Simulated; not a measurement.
# Sc6Pd: a trial structure relaxed

Where does this trial cell of Sc6Pd go when cell and atoms are let free?

Method: DFT PBE, scalar-relativistic, plane waves, PAW.

1 further run of the same task is left out (it didn't finish).

### Step 1. The structure to begin with

The structure is cubic, space group Pm-3m (No. 221). Conventional cell: a = 4.907 Å, b = 4.907 Å, c = 4.907 Å, α = 90.00°, β = 90.00°, γ = 90.00°. Sc (site symmetry 4mm) has 5 Sc at 1.96 to 2.09 Å as nearest neighbours. Pd (site symmetry m-3m) is surrounded by 24 Sc at 3.61 Å.

As a file:

```
CELL_PARAMETERS angstrom
4.90704 0.00000 0.00000
0.00000 4.90704 0.00000
0.00000 0.00000 4.90704
ATOMIC_POSITIONS crystal
Sc 0.19944 0.50000 0.50000
Sc 0.50000 0.50000 0.80056
Sc 0.50000 0.50000 0.19944
Sc 0.50000 0.19944 0.50000
Sc 0.50000 0.80056 0.50000
Sc 0.80056 0.50000 0.50000
Pd 0.00000 0.00000 0.00000
```

The cell is invented: species swapped into a database cell of SmB6 (Pm-3m, No. 221), with Pd on the Sm sites and Sc on the B sites. The dimensions are guesses.

### Step 2. Probe: one point on a coarse mesh

The input, input.yaml:

```yaml
crystal:
  lattice:
    - [4.90704499, 0.0, 0.0]
    - [0.0, 4.90704499, 0.0]
    - [0.0, 0.0, 4.90704499]
  atoms:
    - { symbol: Sc, position: [0.19944437, 0.5, 0.5] }
    - { symbol: Sc, position: [0.5, 0.5, 0.80055563] }
    - { symbol: Sc, position: [0.5, 0.5, 0.19944437] }
    - { symbol: Sc, position: [0.5, 0.19944437, 0.5] }
    - { symbol: Sc, position: [0.5, 0.80055563, 0.5] }
    - { symbol: Sc, position: [0.80055563, 0.5, 0.5] }
    - { symbol: Pd, position: [0.0, 0.0, 0.0] }
basis:
  ecutwfc: 420
kpoints:
  mp_grid: { grid: [4, 4, 4] }
hamiltonian:
  xc: pbe
scf:
  occupations: { method: gaussian, width: 0.1 }
  lower_state_search: "off"
output:
  forces: true
  stress: true
  eigenvalues: true
```

The run is started by

```bash
dft run input.yaml --threads 1 --pin off --max-ram 2048MiB --backend cpu --events-out ev --progress --plain --runs-dir out
```

What it wrote (excerpt; [...] marks lines left out):

```text
[...]
SCF converged after 9 iterations
Free energy (F): -19756.810240 eV
[...]
E sigma→0 (E₀):  -19756.794713 eV
Entropy (-TS):   -0.031053 eV (-4.436 meV/atom)
Fermi energy:    13.957216 eV
[...]
--- Forces (eV/Å), atoms counted from 1 ---
  atom   1  Sc    -7.25660006     0.00000000     0.00000000
  atom   2  Sc    -0.00000000     0.00000000     7.25660006
  atom   3  Sc    -0.00000000     0.00000000    -7.25660006
  atom   4  Sc    -0.00000000    -7.25660006     0.00000000
  atom   5  Sc     0.00000000     7.25660006     0.00000000
  atom   6  Sc     7.25660006    -0.00000000     0.00000000
  atom   7  Pd    -0.00000000     0.00000000     0.00000000
[...]
--- Stress (GPa, compression-positive) ---
       57.051482       0.000000       0.000000
       -0.000000      57.051482       0.000000
        0.000000       0.000000      57.051482
  P = ⅓ Tr σ = 57.0515 GPa (570.515 kbar)
--- Band table (eV; the first three rows and the last of 10) ---
[...]
```

Wall time 7.2 s (1 thread of Intel Xeon Platinum 8275CL at 3.00GHz (Skylake/Cascade Lake), shared host); peak memory 0.45 GiB.

From the probe: pressure 57.1 GPa, largest force 7.26 eV/Å, gap on this mesh none (metal). A guess like this is first relaxed loosely on the coarse mesh.

### Step 3. A loose first relaxation

input.yaml: that of step 2 with these lines changed.

```diff
@@ -26 +26,6 @@
   eigenvalues: true
+relax:
+  adjacent_minimum: "off"
+  f_tol: 0.04
+  max_steps: 70
+  cell: { stress_tol: 0.4 }
```

The run is started by

```bash
dft run input.yaml --threads 1 --pin off --max-ram 2048MiB --backend cpu --events-out ev --progress --plain --runs-dir out
```

What it wrote:

```text
Warning: RAYON_NUM_THREADS=1 ignored (pool sized by the plan → 1); use --threads N
Engine: dft, x86_64-unknown-linux-gnu
Pseudopotentials: kind: paw
Pseudopotential: Sc, paw, valence charge 11, recommended cutoff 420 eV (normal), Sc.paw
Pseudopotential: Pd, paw, valence charge 18, recommended cutoff 420 eV (normal), Pd.paw
Functional definition: PBE
  parameter kappa = 0.804
  parameter beta = 0.06672455060314922
  exchange = pbe_x(kappa = kappa, mu = beta*pi^2/3)
  correlation = pbe_c(beta = beta)
Crystal: 7 atoms, lattice volume = 118.157 Å³
Basis set: ecut = 420 eV, 2325 PW (Γ), exchange–correlation on 72×72×72 points (8 copies of the dense FFT grid, shifted against one another)
Bands: 51, of which v1, the nominal top of the filled ones, is band 42 counted from 1 (41 counted from 0)
Symmetry: 48 space group operations
Space group: Pm-3m (ITA 221), of the structure as read, at distance tolerance 4.9e-5 Å
k-points: 10 of 64
Non-local potential: Sc, projectors of the file, l = 0: 3, l = 1: 2, l = 2: 3, l = 3: 1
Non-local potential: Pd, projectors of the file, l = 0: 2, l = 1: 2, l = 2: 2, l = 3: 1
PAW form: soft (Blöchl's): semilocal exchange-correlation on the pseudo side does not see the compensation charge
PAW one-centre angular grid: Sc, 590 points (default); XC on 64 Gauss nodes
PAW one-centre angular grid: Pd, 590 points (default); XC on 64 Gauss nodes
Initial density: superposition of atomic densities (neutral atoms: chi_scale 0, normalization atom), corrected by the library's trained network
Initial wavefunctions: pseudopotential atomic-orbital guess
Functional: x = pbe(κ = 0.804, μ = 0.2195149727645171), c = pbe(β = 0.06672455060314922)
SCF iter   1: F=—  HF=-19758.586520 eV  |F-HF|=—  |Δ(HF+E_count)|=         —  Δρ=8.22e-2  dr2=2.07e1  ethr=1.77e-3  ⟨swp⟩=5.8  Hψ=1913  notcnv=0
preconditioner: auto → Kerker (q_TF=auto, 2.577 Å⁻¹)  [metal: Δε(μ)=0.034 eV  Ē_g=2.860 eV  σ=0.100 eV  W_gap=0.19  n_scr=32 (ndim 8)  ℏωp=18.1 eV  f_vac=0.000  D(μ)=10.78/eV (n_scr^D=146)]
SCF iter   2: F=—  HF=-19757.654384 eV  |F-HF|=—  |Δ(HF+E_count)|=   9.32e-1  Δρ=4.98e-2  dr2=8.48e0  ethr=1.77e-3  ⟨swp⟩=2.2  Hψ=678  notcnv=0  defer=15
SCF iter   3: F=—  HF=-19756.906975 eV  |F-HF|=—  |Δ(HF+E_count)|=   7.47e-1  Δρ=1.71e-2  dr2=1.01e0  ethr=1.77e-3  ⟨swp⟩=2.6  Hψ=721  notcnv=0  defer=15
SCF iter   4: F=—  HF=-19756.824693 eV  |F-HF|=—  |Δ(HF+E_count)|=   8.23e-2  Δρ=5.86e-3  dr2=1.17e-1  ethr=1.20e-3  ⟨swp⟩=2.0  Hψ=636  notcnv=0  defer=18
SCF iter   5: F=—  HF=-19756.812724 eV  |F-HF|=—  |Δ(HF+E_count)|=   1.20e-2  Δρ=2.29e-3  dr2=1.53e-2  ethr=1.40e-4  ⟨swp⟩=1.9  Hψ=568  notcnv=0  defer=18
SCF iter   6: F=—  HF=-19756.811275 eV  |F-HF|=—  |Δ(HF+E_count)|=   1.45e-3  Δρ=6.26e-4  dr2=1.43e-3  ethr=1.82e-5  ⟨swp⟩=2.0  Hψ=539  notcnv=0  defer=18
SCF iter   7: F=—  HF=-19756.811138 eV  |F-HF|=—  |Δ(HF+E_count)|=   1.37e-4  Δρ=1.52e-4  dr2=4.46e-5  ethr=1.70e-6  ⟨swp⟩=2.1  Hψ=622  notcnv=0  defer=18
SCF iter   8: F=—  HF=-19756.810240 eV  |F-HF|=—  |Δ(HF+E_count)|=   8.99e-4  Δρ=2.94e-5  dr2=1.13e-6  ethr=5.30e-8  ⟨swp⟩=2.0  Hψ=828  notcnv=0  defer=18
SCF iter   9: F=-19756.810240 eV  HF=-19756.810240 eV  |F-HF|=2.60e-8  |Δ(HF+E_count)|=   1.66e-7  Δρ=5.66e-6  dr2=5.05e-8  ethr=1.19e-10  ⟨swp⟩=9.7  Hψ=2188  notcnv=0
SCF 1 converged in 9 iterations: F = -19756.810240 eV  dr2 = 5.05e-8
relax step   1: F+E_penalty+E_count = -19756.81023967 eV  Δ(F+E_penalty+E_count) = +0.000e0 eV  max|allowed force component| = 7.257e0 eV/Å  Δτ_max = 0.0000 Å  P = +57.051 GPa  Ω = 118.157 Å³  (9 SCF iters, dr2 threshold 1.00e-7 eV, accepted)
[... from here on, the SCF cycles and remarks between the steps are left out ...]
relax step   2: F+E_penalty+E_count = -19762.64805541 eV  Δ(F+E_penalty+E_count) = -5.838e0 eV  max|allowed force component| = 3.804e0 eV/Å  Δτ_max = 0.0281 Å  P = +32.809 GPa  Ω = 136.381 Å³  energy of the carried Pulay correction = -5.624e-3 eV  (9 SCF iters, dr2 threshold 7.00e-7 eV, accepted)
relax step   3: F+E_penalty+E_count = -19766.45011082 eV  Δ(F+E_penalty+E_count) = -3.802e0 eV  max|allowed force component| = 1.544e0 eV/Å  Δτ_max = 0.0343 Å  P = +20.416 GPa  Ω = 156.419 Å³  energy of the carried Pulay correction = -1.095e-2 eV  (9 SCF iters, dr2 threshold 7.00e-7 eV, accepted)
relax step   4: F+E_penalty+E_count = -19768.58562578 eV  Δ(F+E_penalty+E_count) = -2.136e0 eV  max|allowed force component| = 2.140e0 eV/Å  Δτ_max = 0.0108 Å  P = +12.714 GPa  Ω = 178.775 Å³  energy of the carried Pulay correction = -1.607e-2 eV  (10 SCF iters, dr2 threshold 7.00e-7 eV, accepted)
relax step   5: F+E_penalty+E_count = -19770.25712951 eV  Δ(F+E_penalty+E_count) = -1.672e0 eV  max|allowed force component| = 7.030e-1 eV/Å  Δτ_max = 0.0345 Å  P = +5.054 GPa  Ω = 202.027 Å³  energy of the carried Pulay correction = -2.066e-2 eV  (9 SCF iters, dr2 threshold 7.00e-7 eV, accepted)
relax step   6: F+E_penalty+E_count = -19770.48372319 eV  Δ(F+E_penalty+E_count) = -2.266e-1 eV  max|allowed force component| = 2.073e-1 eV/Å  Δτ_max = 0.0194 Å  P = -1.601 GPa  Ω = 220.579 Å³  energy of the carried Pulay correction = -2.389e-2 eV  (11 SCF iters, dr2 threshold 7.00e-7 eV, accepted)
relax step   7: F+E_penalty+E_count = -19770.51084744 eV  Δ(F+E_penalty+E_count) = -2.712e-2 eV  max|allowed force component| = 1.060e-2 eV/Å  Δτ_max = 0.0045 Å  P = +0.080 GPa  Ω = 215.818 Å³  energy of the carried Pulay correction = -2.309e-2 eV  (7 SCF iters, dr2 threshold 7.00e-7 eV, accepted)
relax step   8: F+E_penalty+E_count = -19771.39878885 eV  Δ(F+E_penalty+E_count) = -8.879e-1 eV  max|allowed force component| = 3.334e-3 eV/Å  Δτ_max = 0.0000 Å  P = +6.119 GPa  Ω = 215.818 Å³  stress off target by 6.12e0 GPa  SCF on the basis re-selected at this cell (its energy is not comparable with the rows above)  (8 SCF iters)
relax step   9: F+E_penalty+E_count = -19771.92379812 eV  Δ(F+E_penalty+E_count) = -5.250e-1 eV  max|allowed force component| = 2.570e-1 eV/Å  Δτ_max = 0.0018 Å  P = +3.927 GPa  Ω = 232.993 Å³  energy of the carried Pulay correction = -2.533e-3 eV  (10 SCF iters, dr2 threshold 7.00e-7 eV, accepted)
relax step  10: F+E_penalty+E_count = -19772.51609608 eV  Δ(F+E_penalty+E_count) = -5.923e-1 eV  max|allowed force component| = 3.528e-1 eV/Å  Δτ_max = 0.0249 Å  P = +2.223 GPa  Ω = 261.989 Å³  energy of the carried Pulay correction = -6.190e-3 eV  (14 SCF iters, dr2 threshold 7.00e-7 eV, accepted)
relax step  11: F+E_penalty+E_count = -19772.93035581 eV  Δ(F+E_penalty+E_count) = -4.143e-1 eV  max|allowed force component| = 3.263e-1 eV/Å  Δτ_max = 0.0351 Å  P = +1.105 GPa  Ω = 293.296 Å³  energy of the carried Pulay correction = -9.467e-3 eV  (14 SCF iters, dr2 threshold 7.00e-7 eV, accepted)
relax step  12: F+E_penalty+E_count = -19773.14097006 eV  Δ(F+E_penalty+E_count) = -2.106e-1 eV  max|allowed force component| = 4.274e-2 eV/Å  Δτ_max = 0.0530 Å  P = +0.343 GPa  Ω = 326.134 Å³  energy of the carried Pulay correction = -1.234e-2 eV  (17 SCF iters, dr2 threshold 7.00e-7 eV, accepted)
relax step  13: F+E_penalty+E_count = -19773.14628699 eV  Δ(F+E_penalty+E_count) = -5.317e-3 eV  max|allowed force component| = 2.818e-2 eV/Å  Δτ_max = 0.0048 Å  P = -0.125 GPa  Ω = 335.390 Å³  energy of the carried Pulay correction = -1.307e-2 eV  (9 SCF iters, dr2 threshold 1.14e-7 eV, accepted)
relax step  14: F+E_penalty+E_count = -19773.30497851 eV  Δ(F+E_penalty+E_count) = -1.587e-1 eV  max|allowed force component| = 2.763e-2 eV/Å  Δτ_max = 0.0000 Å  P = +0.802 GPa  Ω = 335.390 Å³  stress off target by 8.02e-1 GPa  SCF on the basis re-selected at this cell (its energy is not comparable with the rows above)  (9 SCF iters)
relax step  15: F+E_penalty+E_count = -19773.39532904 eV  Δ(F+E_penalty+E_count) = -9.035e-2 eV  max|allowed force component| = 1.152e-1 eV/Å  Δτ_max = 0.0275 Å  P = +0.637 GPa  Ω = 358.254 Å³  energy of the carried Pulay correction = -2.115e-3 eV  (15 SCF iters, dr2 threshold 7.00e-7 eV, accepted)
relax step  16: F+E_penalty+E_count = -19773.44211476 eV  Δ(F+E_penalty+E_count) = -4.679e-2 eV  max|allowed force component| = 2.280e-1 eV/Å  Δτ_max = 0.0081 Å  P = -0.233 GPa  Ω = 396.680 Å³  energy of the carried Pulay correction = -5.205e-3 eV  (15 SCF iters, dr2 threshold 7.00e-7 eV, accepted)
relax step  17: F+E_penalty+E_count = -19773.45463317 eV  Δ(F+E_penalty+E_count) = -1.252e-2 eV  max|allowed force component| = 8.254e-2 eV/Å  Δτ_max = 0.0237 Å  P = +0.051 GPa  Ω = 401.465 Å³  energy of the carried Pulay correction = -5.555e-3 eV  (9 SCF iters, dr2 threshold 7.00e-7 eV, accepted)
relax step  18: F+E_penalty+E_count = -19773.45731080 eV  Δ(F+E_penalty+E_count) = -2.678e-3 eV  max|allowed force component| = 7.201e-4 eV/Å  Δτ_max = 0.0080 Å  P = -0.003 GPa  Ω = 398.020 Å³  energy of the carried Pulay correction = -5.303e-3 eV  (8 SCF iters, dr2 threshold 4.26e-7 eV, accepted)
relax step  19: F+E_penalty+E_count = -19773.46133658 eV  Δ(F+E_penalty+E_count) = -4.026e-3 eV  max|allowed force component| = 8.795e-4 eV/Å  Δτ_max = 0.0000 Å  P = -0.003 GPa  Ω = 398.020 Å³  stress off target by 3.18e-3 GPa  SCF on the basis re-selected at this cell (its energy is not comparable with the rows above)  (6 SCF iters)
basis re-selected at this cell: Δ(F+E_penalty+E_count) = -4.026e-3 eV, ΔP = -0.000 GPa vs the last step (what re-selecting the basis moved, of the pressure what is left beyond the Pulay correction that the steps carried, after the strain that the cell walked since its last selection, with what the two solves' SCF thresholds leave and, on support functions, any second-order correction that the steps lacked; it is no measure of the basis error at this ecutwfc). The dense FFT grid was sized anew with the basis: this SCF ran on 50×50×50 points, the steps before it on 48×48×48, so part of this shift can come from that change (see relax.cell in the input reference). This SCF's stress stands 3.18e-3 GPa from its target on what of the cell is left free (relax.cell.stress_tol is 4.00e-1 GPa) and its largest allowed force component is 8.79e-4 eV/Å (relax.f_tol is 4.00e-2 eV/Å): within both
SCF converged after 6 iterations
Free energy (F): -19773.461337 eV
Harris-Foulkes:  -19773.461337 eV  (|F-HF|=9.97e-10)
Internal energy: -19773.291687 eV  (E = F + TS)
E sigma→0 (E₀):  -19773.376512 eV
Entropy (-TS):   -0.169649 eV (-24.236 meV/atom)
Fermi energy:    2.191662 eV
--- Per-component energies (eV) ---
  E_band       = -1904.740548
  E_kinetic    = 2074.726919
  E_local      = -12676.063907  (includes V_loc(G=0)·N_el)
  E_nonlocal   = 737.712589
  E_hartree    = 4981.890756
  E_xc         = -779.499378
  E_vxc        = -965.780457  (∫ρ·V_xc dr)
  E_paw        = -9491.915165  (= ΣΔE_a)
  E_vpaw       = -1039.122262  (= ΣTr[D̂ρ^β])
  E_aug_tail   = 0.000261  (compensation charges beyond the density's cutoff)
  E_ewald      = -4620.143763
  E_smearing   = -0.169649  (= −TS)
  E_closure    = 0.000000  (closes the sum)
  Σ components = -19773.461337   (vs F -19773.461337, Δ=0.00e0)
--- Forces (eV/Å), atoms counted from 1 ---
  atom   1  Sc     0.00087946     0.00000000    -0.00000000
  atom   2  Sc     0.00000000     0.00000000    -0.00087946
  atom   3  Sc     0.00000000    -0.00000000     0.00087946
  atom   4  Sc    -0.00000000     0.00087946    -0.00000000
  atom   5  Sc     0.00000000    -0.00087946     0.00000000
  atom   6  Sc    -0.00087946     0.00000000     0.00000000
  atom   7  Pd     0.00000000     0.00000000    -0.00000000
  max |Σ_I F_I| component: 6.69e-18 eV/Å
--- Stress (GPa, compression-positive) ---
       -0.003185       0.000000      -0.000000
        0.000000      -0.003185       0.000000
       -0.000000       0.000000      -0.003185
  P = ⅓ Tr σ = -0.0032 GPa (-0.032 kbar)
--- Band table (eV; the first three rows and the last of 10) ---
  k-point 0: bands = ["-79.6526", "-47.6168", "-47.5443", "-47.5443", "-47.5443", "-47.5334", "-47.5334", "-45.4763", "-45.4763", "-45.4763", "-26.4436", "-26.3866", "-26.3866", "-26.3866", "-26.3642", "-26.3642", "-26.3642", "-26.2494", "-26.2494", "-26.2494", "-26.1315", "-26.1315", "-26.1315", "-26.0601", "-26.0601", "-25.9611", "-25.9611", "-25.9611", "-1.3009", "1.0994", "1.4607", "1.4607", "1.4607", "1.4939", "1.4939", "1.8407", "1.8407", "1.8407", "1.9437", "1.9437", "2.2546", "2.2546", "2.2546", "2.2838", "2.5433", "2.5433", "2.5433", "2.7557", "2.7557", "2.9802", "3.2132"]
[... 3 lines left out ...]
--- Relaxed structure (16 steps of the walk, 16 accepted, 3 SCFs on fresh bases) ---
  F+E_penalty+E_count = -19773.46133658 eV   max|allowed force component| = 8.795e-4 eV/Å   (the final SCF, on the basis selected at the relaxed cell)
  cell:  # Å, volume = 398.0197 Å³
    - [7.355884022750862, 5.5751659535959673e-33, 7.0617431294198705e-34]
    - [4.933189305466889e-33, 7.355884022750862, -2.5679065925163148e-34]
    - [2.888894916580853e-33, -3.851859888774472e-34, 7.355884022750862]
  atoms:
    - { symbol: Sc, position: [0.2129998858941523, 0.5, 0.5] }
    - { symbol: Sc, position: [0.5, 0.5, 0.7870001141058477] }
    - { symbol: Sc, position: [0.5, 0.5, 0.2129998858941523] }
    - { symbol: Sc, position: [0.5, 0.2129998858941523, 0.5] }
    - { symbol: Sc, position: [0.5, 0.7870001141058477, 0.5] }
    - { symbol: Sc, position: [0.7870001141058477, 0.5, 0.5] }
    - { symbol: Pd, position: [-4.0401934757929697e-19, -8.585411136060098e-19, -7.322850674874787e-19] }
```

Wall time 3 min (1 thread of Intel Xeon Platinum 8275CL at 3.00GHz (Skylake/Cascade Lake), shared host); peak memory 0.69 GiB.

Relaxation path:

```
step  E - E(step 1) (eV/cell)  largest force component (eV/Å)  pressure (GPa)  volume (Å³)
   1                   0.0000                          7.2566           57.05       118.16
   2                  -5.8378                          3.8038           32.81       136.38
   3                  -9.6399                          1.5436           20.42       156.42
   4                 -11.7754                          2.1405           12.71       178.78
   5                 -13.4469                          0.7030            5.05       202.03
   6                 -13.6735                          0.2073           -1.60       220.58
   7                 -13.7006                          0.0106            0.08       215.82
   8                 -14.5885                          0.0033            6.12       215.82
   9                 -15.1136                          0.2570            3.93       232.99
  10                 -15.7059                          0.3528            2.22       261.99
  11                 -16.1201                          0.3263            1.10       293.30
  12                 -16.3307                          0.0427            0.34       326.13
  13                 -16.3360                          0.0282           -0.12       335.39
  14                 -16.4947                          0.0276            0.80       335.39
  15                 -16.5851                          0.1152            0.64       358.25
  16                 -16.6319                          0.2280           -0.23       396.68
  17                 -16.6444                          0.0825            0.05       401.47
  18                 -16.6471                          0.0007            0.00       398.02
  19                 -16.6511                          0.0009            0.00       398.02
```

Step 1 is the start. Steps 8, 14, 19 each repeat the geometry before them on a plane-wave basis chosen anew, so the energy can jump there without any move.

|  | before | after | change |
| --- | --- | --- | --- |
| a (Å) | 4.907 | 7.356 | +49.9 % |
| b (Å) | 4.907 | 7.356 | +49.9 % |
| c (Å) | 4.907 | 7.356 | +49.9 % |
| volume (Å³/atom) | 16.88 | 56.86 | +236.9 % |
| shortest distance (Å) | 1.957 | 2.986 | +52.5 % |
| space group (0.01 Å) | Pm-3m | Pm-3m | same |

Forces and stress were held to the start's 48 operations: a distortion of lower symmetry was not tested.

### Step 4. Spin check on a coarse mesh

The input, input.yaml:

```yaml
crystal:
  lattice:
    - [7.3558840228, 0.0, 0.0]
    - [0.0, 7.3558840228, 0.0]
    - [0.0, 0.0, 7.3558840228]
  atoms:
    - { symbol: Sc, position: [0.2129998859, 0.5, 0.5], spin: 1.0 }
    - { symbol: Sc, position: [0.5, 0.5, 0.7870001141], spin: 1.0 }
    - { symbol: Sc, position: [0.5, 0.5, 0.2129998859], spin: 1.0 }
    - { symbol: Sc, position: [0.5, 0.2129998859, 0.5], spin: 1.0 }
    - { symbol: Sc, position: [0.5, 0.7870001141, 0.5], spin: 1.0 }
    - { symbol: Sc, position: [0.7870001141, 0.5, 0.5], spin: 1.0 }
    - { symbol: Pd, position: [0.0, 0.0, 0.0], spin: 1.0 }
basis:
  ecutwfc: 420
kpoints:
  mp_grid: { grid: [4, 4, 4] }
hamiltonian:
  xc: pbe
scf:
  occupations: { method: gaussian, width: 0.1 }
  lower_state_search: "off"
output:
  forces: true
  stress: true
  eigenvalues: true
  populations: true
magnetization:
  spin_polarized: true
```

The run is started by

```bash
dft run input.yaml --threads 1 --pin off --max-ram 2048MiB --backend cpu --events-out ev --progress --plain --runs-dir out
```

What it wrote (excerpt; [...] marks lines left out):

```text
[...]
SCF converged after 24 iterations
Magnetization: 5.9252 μB (44.9626 up, 39.0374 down)
Absolute magnetization: 6.1107 μB (∫|ρ↑−ρ↓|, with the PAW one-centre terms)
Spin contamination: 0.1302 ħ² per cell (⟨S²⟩ above its minimum at these occupations)
Per-site moments (μB) at R_I (Å): [(0.6354487228136926, 1.231560903010725), (0.6354487228136925, 1.231560903010725), (0.6354487228136925, 1.231560903010725), (0.6354487228136924, 1.231560903010725), (0.6354487228136924, 1.231560903010725), (0.6354487228136927, 1.231560903010725), [...]
Free energy (F): -19773.860158 eV
[...]
E sigma→0 (E₀):  -19773.837133 eV
Entropy (-TS):   -0.046051 eV (-6.579 meV/atom)
Fermi energy:    2.208093 eV
[...]
--- Forces (eV/Å), atoms counted from 1 ---
  atom   1  Sc     0.11573109    -0.00000000     0.00000000
  atom   2  Sc     0.00000000     0.00000000    -0.11573109
  atom   3  Sc     0.00000000     0.00000000     0.11573109
  atom   4  Sc     0.00000000     0.11573109     0.00000000
  atom   5  Sc    -0.00000000    -0.11573109     0.00000000
  atom   6  Sc    -0.11573109     0.00000000     0.00000000
  atom   7  Pd    -0.00000000     0.00000000     0.00000000
[...]
--- Stress (GPa, compression-positive) ---
        0.231600       0.000000       0.000000
        0.000000       0.231600       0.000000
        0.000000       0.000000       0.231600
  P = ⅓ Tr σ = 0.2316 GPa (2.316 kbar)
--- Band table (eV; the first three rows and the last of 20) ---
[...]
--- Löwdin populations: 7 sites ---
  site symbol       q [e]    m [muB]
     0     Sc     10.8544     0.9373
     1     Sc     10.8544     0.9373
     2     Sc     10.8544     0.9373
     3     Sc     10.8544     0.9373
     4     Sc     10.8544     0.9373
     5     Sc     10.8544     0.9373
     6     Pd     17.7520    -0.0338
  spilling = 0.013350 (of n_electrons = 84.000000)
```

Run time: 73 s. Hardware: 1 thread of Intel Xeon Platinum 8275CL at 3.00GHz (Skylake/Cascade Lake), shared host; peak memory 0.89 GiB.

By site:

```csv
atom,moment in the atom's sphere (μB),Löwdin electrons
Sc1,0.64,10.85
Sc2,0.64,10.85
Sc3,0.64,10.85
Sc4,0.64,10.85
Sc5,0.64,10.85
Sc6,0.64,10.85
Pd7,-0.04,17.75
```

The Löwdin counts miss 1.12 of the 84 electrons, which the atomic orbitals do not span, so they are no charges.

The same cell is solved with trial moments on Pd and Sc. The largest site moment that stays is 0.64 μB and the cell's total 5.93 μB. The workflow keeps spin only above 0.25 μB on a site, so spin is kept from here on.

[end of part 1 of 2]
